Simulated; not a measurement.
# KBr: a listed cell, distorted in several ways

How do energy, forces, pressure and gap of KBr change under moves of single atoms, swapped elements, distortions that keep the symmetry, other functionals? Each case is one self-consistent run.

The COD entry's cell or inner coordinates are ideal or old and differ from later refinements, so a difference from it is no clean test against experiment.

Method: DFT PBE, scalar-relativistic, plane waves, PAW.

1 further run of the same task is left out (set aside as unsound or not needed).

### 1 The starting structure

It takes space group Fm-3m (No. 225, cubic). The conventional cell has a = 6.585 Å, b = 6.585 Å, c = 6.585 Å, α = 90.00°, β = 90.00°, γ = 90.00°. K (site symmetry m-3m) has 6 Br at 3.29 Å as nearest neighbours. Br (site symmetry m-3m) has 6 K at 3.29 Å as nearest neighbours.

As a file:

```cif
data_structure
_symmetry_space_group_name_H-M 'Fm-3m'
_symmetry_Int_Tables_number 225
_cell_length_a 6.5850
_cell_length_b 6.5850
_cell_length_c 6.5850
_cell_angle_alpha 90.000
_cell_angle_beta 90.000
_cell_angle_gamma 90.000
_cell_volume 285.54
loop_
_atom_site_label
_atom_site_type_symbol
_atom_site_symmetry_multiplicity
_atom_site_Wyckoff_symbol
_atom_site_fract_x
_atom_site_fract_y
_atom_site_fract_z
_atom_site_occupancy
K1 K 4 a 0.00000 0.00000 0.00000 1
Br1 Br 4 b 0.50000 0.00000 0.00000 1
```

The structure comes from the Crystallography Open Database.

### 2 A change within the space group

The change: strain xx, yy, zz, yz, xz, xy = +1.7, +1.7, +1.7, +0.0, +0.0, +0.0 %.

Input file input.yaml:

```yaml
crystal:
  lattice:
    - [0.0, 3.349690725, 3.349690725]
    - [3.349690725, 0.0, 3.349690725]
    - [3.349690725, 3.349690725, 0.0]
  atoms:
    - { symbol: K, position: [0.0, 0.0, 0.0] }
    - { symbol: Br, position: [0.5, 0.5, 0.5] }
basis:
  ecutwfc: 420
kpoints:
  mp_grid: { grid: [6, 6, 6] }
hamiltonian:
  xc: pbe
scf:
  occupations: { method: gaussian, width: 0.02 }
output:
  forces: true
  stress: true
  eigenvalues: true
  populations: true
```

Run with:

```sh
> dft run input.yaml --threads 1 --pin off --max-ram 1331MiB --backend cpu --events-out ev --progress --plain --runs-dir out
```

Output, cut to the lines that bear on the results:

```text
Warning: RAYON_NUM_THREADS=1 ignored (pool sized by the plan → 1); use --threads N
[...]
Pseudopotentials: kind: paw
Pseudopotential: K, paw, valence charge 9, recommended cutoff 420 eV (normal), K.paw
Pseudopotential: Br, paw, valence charge 7, recommended cutoff 420 eV (normal), Br.paw
Functional definition: PBE
[...]
Crystal: 2 atoms, lattice volume = 75.170 Å³
Basis set: ecut = 420 eV, 1459 PW (Γ), exchange–correlation on 64×64×64 points (8 copies of the dense FFT grid, shifted against one another)
Bands: 12, of which v1, the nominal top of the filled ones, is band 8 counted from 1 (7 counted from 0)
Symmetry: 48 space group operations
Space group: Fm-3m (ITA 225), of the structure as read, at distance tolerance 4.2e-5 Å
k-points: 16 of 216
[...]
SCF iter   1: F=—  HF=-4324.504209 eV  |F-HF|=—  |Δ(HF+E_count)|=         —  Δρ=1.79e-4  dr2=1.42e-5  ethr=1.77e-3  ⟨swp⟩=6.9  Hψ=1347  notcnv=0
[...]
SCF iter   6: F=-4324.504006 eV  HF=-4324.504006 eV  |F-HF|=1.11e-8  |Δ(HF+E_count)|=   4.79e-8  Δρ=3.31e-6  dr2=1.33e-8  ethr=6.25e-10  ⟨swp⟩=4.6  Hψ=742  notcnv=0
[...]
SCF converged after 6 iterations
Free energy (F): -4324.504006 eV
[...]
E sigma→0 (E₀):  -4324.504006 eV
Fermi energy:    2.933251 eV
[...]
--- Forces (eV/Å), atoms counted from 1 ---
  atom   1  K     -0.00000000     0.00000000     0.00000000
  atom   2  Br     0.00000000     0.00000000    -0.00000000
[...]
--- Stress (GPa, compression-positive) ---
        0.037212       0.000000      -0.000000
       -0.000000       0.037212      -0.000000
        0.000000       0.000000       0.037212
  P = ⅓ Tr σ = 0.0372 GPa (0.372 kbar)
--- Band table (eV; the first three rows and the last of 16) ---
  k-point 0: bands = ["-27.0993", "-11.4654", "-10.5736", "-10.5736", "-10.5736", "0.7742", "0.7742", "0.7742", "5.0922", "8.3648", "8.3648", "8.3648"]
[...]
--- Löwdin populations: 2 sites ---
  site symbol       q [e]
     0      K      8.2840
     1     Br      7.6656
  spilling = 0.003149 (of n_electrons = 16.000000)
```

It took 2.9 s on 1 thread of an x86-64 CPU, shared host; peak memory 0.33 GiB.

Per atom:

```
atom  Löwdin electrons
  K1              8.28
 Br2              7.67
```

### 3 A distortion that keeps the symmetry

What differs from the listed cell: strain xx, yy, zz, yz, xz, xy = +4.3, +4.3, +4.3, +0.0, +0.0, +0.0 %.

input.yaml: that of step 2 with these lines changed.

```diff
@@ -2,5 +2,5 @@
   lattice:
-    - [0.0, 3.349690725, 3.349690725]
-    - [3.349690725, 0.0, 3.349690725]
-    - [3.349690725, 3.349690725, 0.0]
+    - [0.0, 3.433978725, 3.433978725]
+    - [3.433978725, 0.0, 3.433978725]
+    - [3.433978725, 3.433978725, 0.0]
   atoms:
@@ -20,2 +20 @@
   eigenvalues: true
-  populations: true
```

Run with:

```sh
> dft run input.yaml --threads 1 --pin off --max-ram 1331MiB --backend cpu --events-out ev --progress --plain --runs-dir out
```

Output, cut to the lines that bear on the results:

```text
Warning: RAYON_NUM_THREADS=1 ignored (pool sized by the plan → 1); use --threads N
[...]
[... 4 set-up lines as earlier in the session ...]
[...]
Crystal: 2 atoms, lattice volume = 80.988 Å³
Basis set: ecut = 420 eV, 1591 PW (Γ), exchange–correlation on 72×72×72 points (8 copies of the dense FFT grid, shifted against one another)
Bands: 12, of which v1, the nominal top of the filled ones, is band 8 counted from 1 (7 counted from 0)
[... 1 set-up line as earlier in the session ...]
Space group: Fm-3m (ITA 225), of the structure as read, at distance tolerance 4.3e-5 Å
k-points: 16 of 216
[...]
SCF iter   1: F=—  HF=-4324.488884 eV  |F-HF|=—  |Δ(HF+E_count)|=         —  Δρ=1.69e-4  dr2=1.75e-5  ethr=1.77e-3  ⟨swp⟩=7.2  Hψ=1351  notcnv=0
[...]
SCF iter   6: F=-4324.488760 eV  HF=-4324.488760 eV  |F-HF|=4.30e-8  |Δ(HF+E_count)|=   2.64e-8  Δρ=6.43e-6  dr2=5.27e-8  ethr=6.25e-10  ⟨swp⟩=4.6  Hψ=650  notcnv=0
[...]
SCF converged after 6 iterations
Free energy (F): -4324.488760 eV
[...]
E sigma→0 (E₀):  -4324.488760 eV
Fermi energy:    2.390025 eV
[...]
--- Forces (eV/Å), atoms counted from 1 ---
  atom   1  K     -0.00000000     0.00000000    -0.00000000
  atom   2  Br     0.00000000     0.00000000    -0.00000000
[...]
--- Stress (GPa, compression-positive) ---
       -0.813974      -0.000000      -0.000000
        0.000000      -0.813974       0.000000
       -0.000000      -0.000000      -0.813974
  P = ⅓ Tr σ = -0.8140 GPa (-8.140 kbar)
--- Band table (eV; the first three rows and the last of 16) ---
  k-point 0: bands = ["-27.7265", "-11.8411", "-11.1954", "-11.1954", "-11.1954", "0.3220", "0.3220", "0.3220", "4.4579", "7.8733", "7.8733", "7.8733"]
[...]
```

Run time: 2.8 s. Hardware: 1 thread of an x86-64 CPU, shared host; peak memory 0.33 GiB.

### 4 A single atom displaced

What differs from the listed cell: atom 1 (K) moved by 0.04 Å.

Input file input.yaml:

```yaml
crystal:
  lattice:
    - [0.0, 3.2925, 3.2925]
    - [3.2925, 0.0, 3.2925]
    - [3.2925, 3.2925, 0.0]
  atoms:
    - { symbol: K, position: [0.006833713, -0.006833713, 0.006833713] }
    - { symbol: Br, position: [0.5, 0.5, 0.5] }
basis:
  ecutwfc: 420
kpoints:
  mp_grid: { grid: [6, 6, 6] }
hamiltonian:
  xc: pbe
scf:
  occupations: { method: gaussian, width: 0.02 }
output:
  forces: true
  stress: true
  eigenvalues: true
```

Run with:

```sh
> dft run input.yaml --threads 1 --pin off --max-ram 1331MiB --backend cpu --events-out ev --progress --plain --runs-dir out
```

Output, cut to the lines that bear on the results:

```text
Warning: RAYON_NUM_THREADS=1 ignored (pool sized by the plan → 1); use --threads N
[...]
[... 4 set-up lines as earlier in the session ...]
[...]
Crystal: 2 atoms, lattice volume = 71.385 Å³
Basis set: ecut = 420 eV, 1411 PW (Γ), exchange–correlation on 64×64×64 points (8 copies of the dense FFT grid, shifted against one another)
Bands: 12, of which v1, the nominal top of the filled ones, is band 8 counted from 1 (7 counted from 0)
Symmetry: 8 space group operations
Space group: I4mm (ITA 107), of the structure as read, at distance tolerance 4.1e-5 Å
k-points: 30 of 216 (time reversal used)
[...]
SCF iter   1: F=—  HF=-4324.493142 eV  |F-HF|=—  |Δ(HF+E_count)|=         —  Δρ=1.66e-4  dr2=1.07e-5  ethr=1.77e-3  ⟨swp⟩=6.7  Hψ=2550  notcnv=0
[...]
SCF iter   6: F=-4324.492883 eV  HF=-4324.492883 eV  |F-HF|=4.34e-8  |Δ(HF+E_count)|=   6.20e-8  Δρ=6.59e-6  dr2=5.25e-8  ethr=6.25e-10  ⟨swp⟩=4.6  Hψ=1296  notcnv=0
[...]
SCF converged after 6 iterations
Free energy (F): -4324.492883 eV
[...]
E sigma→0 (E₀):  -4324.492883 eV
Fermi energy:    3.342089 eV
[...]
--- Forces (eV/Å), atoms counted from 1 ---
  atom   1  K      0.00000000    -0.05722370     0.00000000
  atom   2  Br     0.00000000     0.05722252     0.00000000
[...]
--- Stress (GPa, compression-positive) ---
        0.831270      -0.000000       0.000000
       -0.000000       0.874757       0.000000
        0.000000       0.000000       0.831270
  P = ⅓ Tr σ = 0.8458 GPa (8.458 kbar)
--- Band table (eV; the first three rows and the last of 30) ---
  k-point 0: bands = ["-26.6449", "-11.1856", "-10.1233", "-10.1233", "-10.1230", "1.1147", "1.1147", "1.1147", "5.5694", "8.7225", "8.7232", "8.7232"]
[...]
```

Run time: 4.3 s. Hardware: 1 thread of an x86-64 CPU, shared host; peak memory 0.34 GiB.

### 5 Substitution of an element, cell strained: Br → I, first probe

What differs from the listed cell: I takes all sites of Br, and lengths are scaled by 1.035 as a first guess of the size; strain xx, yy, zz, yz, xz, xy = +1.5, +1.5, +1.5, +0.0, +0.0, +0.0 %.

Input file input.yaml:

```yaml
crystal:
  lattice:
    - [0.0, 3.4602455153, 3.4602455153]
    - [3.4602455153, 0.0, 3.4602455153]
    - [3.4602455153, 3.4602455153, 0.0]
  atoms:
    - { symbol: K, position: [0.0, 0.0, 0.0] }
    - { symbol: I, position: [0.5, 0.5, 0.5] }
basis:
  ecutwfc: 420
kpoints:
  mp_grid: { grid: [4, 4, 4] }
hamiltonian:
  xc: pbe
scf:
  occupations: { method: gaussian, width: 0.1 }
output:
  forces: true
  stress: true
  eigenvalues: true
```

Run with:

```sh
> dft run input.yaml --threads 1 --pin off --max-ram 1331MiB --backend cpu --events-out ev --progress --plain --runs-dir out
```

Output, cut to the lines that bear on the results:

```text
[...]
SCF converged after 6 iterations
Free energy (F): -9053.654391 eV
[...]
E sigma→0 (E₀):  -9053.654391 eV
Fermi energy:    4.837691 eV
[...]
--- Forces (eV/Å), atoms counted from 1 ---
  atom   1  K     -0.00000000     0.00000000    -0.00000000
  atom   2  I      0.00000000     0.00000000     0.00000000
[...]
--- Stress (GPa, compression-positive) ---
        1.550372      -0.000000       0.000000
       -0.000000       1.550372      -0.000000
        0.000000      -0.000000       1.550372
  P = ⅓ Tr σ = 1.5504 GPa (15.504 kbar)
--- Band table (eV; the first three rows and the last of 8) ---
  k-point 0: bands = ["-40.0039", "-40.0039", "-40.0005", "-40.0005", "-40.0005", "-25.6168", "-9.1133", "-9.1133", "-9.1133", "-7.8241", "2.7773", "2.7773", "2.7773", "6.8954", "9.2519", "9.2519", "9.2519"]
[...]
```

It took 2.4 s on 1 thread of an x86-64 CPU, shared host; peak memory 0.33 GiB.

### 6 Substitution of an element, cell strained: Br → I

input.yaml: that of step 5 with these lines changed.

```diff
@@ -11,3 +11,3 @@
 kpoints:
-  mp_grid: { grid: [4, 4, 4] }
+  mp_grid: { grid: [6, 6, 6] }
 hamiltonian:
@@ -15,3 +15,3 @@
 scf:
-  occupations: { method: gaussian, width: 0.1 }
+  occupations: { method: gaussian, width: 0.02 }
 output:
```

Run with:

```sh
> dft run input.yaml --threads 1 --pin off --max-ram 1331MiB --backend cpu --events-out ev --progress --plain --runs-dir out
```

Output, cut to the lines that bear on the results:

```text
Warning: RAYON_NUM_THREADS=1 ignored (pool sized by the plan → 1); use --threads N
[...]
[... 2 set-up lines as earlier in the session ...]
Pseudopotential: I, paw, valence charge 17, recommended cutoff 420 eV (normal), I.paw
[... 1 set-up line as earlier in the session ...]
[...]
Crystal: 2 atoms, lattice volume = 82.861 Å³
Basis set: ecut = 420 eV, 1639 PW (Γ), exchange–correlation on 72×72×72 points (8 copies of the dense FFT grid, shifted against one another)
Bands: 17, of which v1, the nominal top of the filled ones, is band 13 counted from 1 (12 counted from 0)
[... 1 set-up line as earlier in the session ...]
Space group: Fm-3m (ITA 225), of the structure as read, at distance tolerance 4.4e-5 Å
k-points: 16 of 216
[...]
SCF iter   1: F=—  HF=-9053.656223 eV  |F-HF|=—  |Δ(HF+E_count)|=         —  Δρ=2.81e-4  dr2=7.59e-5  ethr=1.77e-3  ⟨swp⟩=7.4  Hψ=1622  notcnv=0
[...]
SCF iter   6: F=-9053.655499 eV  HF=-9053.655499 eV  |F-HF|=3.29e-8  |Δ(HF+E_count)|=   2.16e-8  Δρ=4.02e-6  dr2=2.63e-8  ethr=2.71e-10  ⟨swp⟩=4.0  Hψ=1199  notcnv=0
[...]
SCF converged after 6 iterations
Free energy (F): -9053.655499 eV
[...]
E sigma→0 (E₀):  -9053.655499 eV
Fermi energy:    4.835365 eV
[...]
--- Forces (eV/Å), atoms counted from 1 ---
  atom   1  K     -0.00000000     0.00000000     0.00000000
  atom   2  I      0.00000000    -0.00000000     0.00000000
[...]
--- Stress (GPa, compression-positive) ---
        1.541855       0.000000       0.000000
       -0.000000       1.541855       0.000000
       -0.000000      -0.000000       1.541855
  P = ⅓ Tr σ = 1.5419 GPa (15.419 kbar)
--- Band table (eV; the first three rows and the last of 16) ---
  k-point 0: bands = ["-40.0062", "-40.0062", "-40.0028", "-40.0028", "-40.0028", "-25.6162", "-9.1127", "-9.1127", "-9.1127", "-7.8257", "2.7761", "2.7761", "2.7761", "6.8946", "9.2515", "9.2515", "9.2515"]
[...]
```

It took 3.5 s on 1 thread of an x86-64 CPU, shared host; peak memory 0.35 GiB.

[end of part 1 of 2]
